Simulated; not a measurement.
# BrH2OSb: Born-Oppenheimer dynamics

What does BrH2OSb do in its first 10 fs with a Nosé-Hoover thermostat, with the temperature set to 300 K?

Program: an electronic-structure code, Gaussian basis. Level of theory: revPBE/def2-SVP. These are calculated values, not measurements.

## Step 1: Structure used throughout

The geometry comes from an earlier relaxation with PBE0-D4 in a triple-zeta def2 set; it is a stationary point. Sb takes the def2 core potential; no spin-orbit term is included.

5 atoms, charge 0, spin multiplicity 1.

Atoms are counted from 1 here; the program's logs count them from 0.

Bond lengths: O1–Sb2 1.956 Å, O1–H4 0.961 Å, Sb2–Br3 2.519 Å, Sb2–H5 1.712 Å. Angles: Sb2–O1–H4 111.6°, O1–Sb2–Br3 99.4°, O1–Sb2–H5 90.2°, Br3–Sb2–H5 93.4°.

Coordinates:

```csv
atom,x (Å),y (Å),z (Å)
O1,-1.17191,0.45901,-0.21809
Sb2,0.74971,0.23063,-0.50171
Br3,1.08602,-1.96192,0.69293
H4,-1.68545,0.03968,-0.91437
H5,1.07152,1.15890,0.89983
```

## Step 2: Dynamics

File in.yaml:

```yaml
crystal:
  periodic: [false, false, false]
  atoms:
    - {symbol: O, position_ang: [-1.171906, 0.459010, -0.218086]}
    - {symbol: Sb, position_ang: [0.749712, 0.230626, -0.501709]}
    - {symbol: Br, position_ang: [1.086023, -1.961919, 0.692933]}
    - {symbol: H, position_ang: [-1.685445, 0.039679, -0.914372]}
    - {symbol: H, position_ang: [1.071516, 1.158904, 0.899834]}
basis:
  gaussian: {orbitals: def2-SVP}
hamiltonian: {xc: {name: revPBE}}
md: {timestep: 0.5 fs, n_steps: 20, ensemble: nvt_nose_hoover, temperature: 300, initial_velocities: maxwell_boltzmann, seed: 673}
```

Command:

```
$ dft run in.yaml --threads 2 --pin off --events-out ev --progress --plain --max-ram 4352MiB
```

Output, shortened:

```text
Functional definition: revPBE
  name "revPBE"
  cite "Zhang & Yang, Phys. Rev. Lett. 80, 890 (1998) doi:10.1103/PhysRevLett.80.890"
  cite "Perdew, Burke & Ernzerhof, Phys. Rev. Lett. 77, 3865 (1996) doi:10.1103/PhysRevLett.77.3865"
[...]
920 factors; their error is unknown
[...]
mean field -78648.95090538 eV, -2890.2956355992 hartree, gradient 2.6e-5 eV, S^2 0.000000; 0 other end points of the search recorded, 0 dependent functions left out
[...]
reference -78648.95094260 eV, -2890.2956369669 hartree; 34, 34 occupied and 48, 48 virtual orbitals, 920 factors
md step     0: t =     0.00 fs  T =   300.0 K  F+E_penalty+E_count = -78648.95090538 eV  E_kin = 0.116334 eV  conserved = -78648.83457138 eV  (27 SCF iters)
[...]
md step     5: t =     2.50 fs  T =   198.3 K  F+E_penalty+E_count = -78648.91097624 eV  E_kin = 0.076881 eV  conserved = -78648.83409848 eV  (29 SCF iters)
[...]
md step    10: t =     5.00 fs  T =   180.7 K  F+E_penalty+E_count = -78648.90465137 eV  E_kin = 0.070058 eV  conserved = -78648.83462333 eV  (29 SCF iters)
[...]
md step    15: t =     7.50 fs  T =    85.6 K  F+E_penalty+E_count = -78648.86695817 eV  E_kin = 0.033184 eV  conserved = -78648.83385223 eV  (30 SCF iters)
[...]
md step    19: t =     9.50 fs  T =   168.7 K  F+E_penalty+E_count = -78648.89998130 eV  E_kin = 0.065432 eV  conserved = -78648.83469176 eV  (29 SCF iters)
[...]
md step    20: t =    10.00 fs  T =   177.2 K  F+E_penalty+E_count = -78648.90319591 eV  E_kin = 0.068732 eV  conserved = -78648.83463310 eV  (28 SCF iters)
Total energy: -78648.90323325 eV, -2890.2938836807 hartree
Atom 0 at    -1.165073     0.432171    -0.195135 Å, force    -1.786447     0.083424    -0.163489 eV/Å
Atom 1 at     0.754281     0.228649    -0.504251 Å, force     1.133688     0.665576     0.168639 eV/Å
Atom 2 at     1.079441    -1.952200     0.690304 Å, force     0.218562    -0.897910     0.276040 eV/Å
Atom 3 at    -1.712982     0.027710    -0.905854 Å, force     0.258263     0.121024     0.175170 eV/Å
Atom 4 at     0.960446     1.065298     1.042526 Å, force     0.175934     0.027887    -0.456359 eV/Å
Dipole moment:    -0.003422     0.271505    -0.537955 e Å
```

It took 23 s on 2 threads of Arm Neoverse V2, shared host.

## Step 3: The trajectory

Step by step, with energies from the first frame:

```csv
time (fs),T (K),potential (meV),conserved (meV),Sb2–H5 (Å)
0.0,300,0.0,0.00,1.712
0.5,301,-0.4,-0.15,1.715
1.0,287,4.9,-0.10,1.719
1.5,261,15.3,0.08,1.724
2.0,228,28.1,0.30,1.729
2.5,198,39.9,0.47,1.736
3.0,177,48.1,0.55,1.742
3.5,169,51.3,0.50,1.749
4.0,171,50.4,0.35,1.755
4.5,178,47.6,0.14,1.761
5.0,181,46.3,-0.05,1.767
5.5,173,49.2,-0.13,1.772
6.0,152,57.5,-0.01,1.776
6.5,123,69.0,0.27,1.779
7.0,97,79.4,0.58,1.781
7.5,86,83.9,0.72,1.782
8.0,94,80.4,0.60,1.782
8.5,119,70.7,0.30,1.781
9.0,147,59.3,0.01,1.779
9.5,169,50.9,-0.12,1.775
10.0,177,47.7,-0.06,1.771
```

Positions (Å) and forces (eV/Å) at 10.0 fs:

```xyz
5

O    -1.165    0.432   -0.195   -1.786    0.083   -0.163
Sb    0.754    0.229   -0.504    1.134    0.666    0.169
Br    1.079   -1.952    0.690    0.219   -0.898    0.276
H    -1.713    0.028   -0.906    0.258    0.121    0.175
H     0.960    1.065    1.043    0.176    0.028   -0.456
```

## Step 4: Results

| quantity | value |
| --- | --- |
| length | 20 steps of 0.5 fs |
| temperature, first and last frame | 300, 177 K |
| temperature, second half | mean 138 K, from 86 to 181 K |
| swing of the potential | 84 meV |
| largest change of the conserved energy | 0.72 meV |
| range of Sb2–H5 | 1.712 to 1.782 Å |

The temperature starts at 300 K and ranges from 86 to 301 K; in so small a system it swings widely. The conserved energy moves by 0.72 meV, 0.9 % of the potential's swing, so the step is short enough for this stretch. Sb2–H5 swings most, by 0.07 Å; no bond breaks. A run of 10 fs gives no averages.
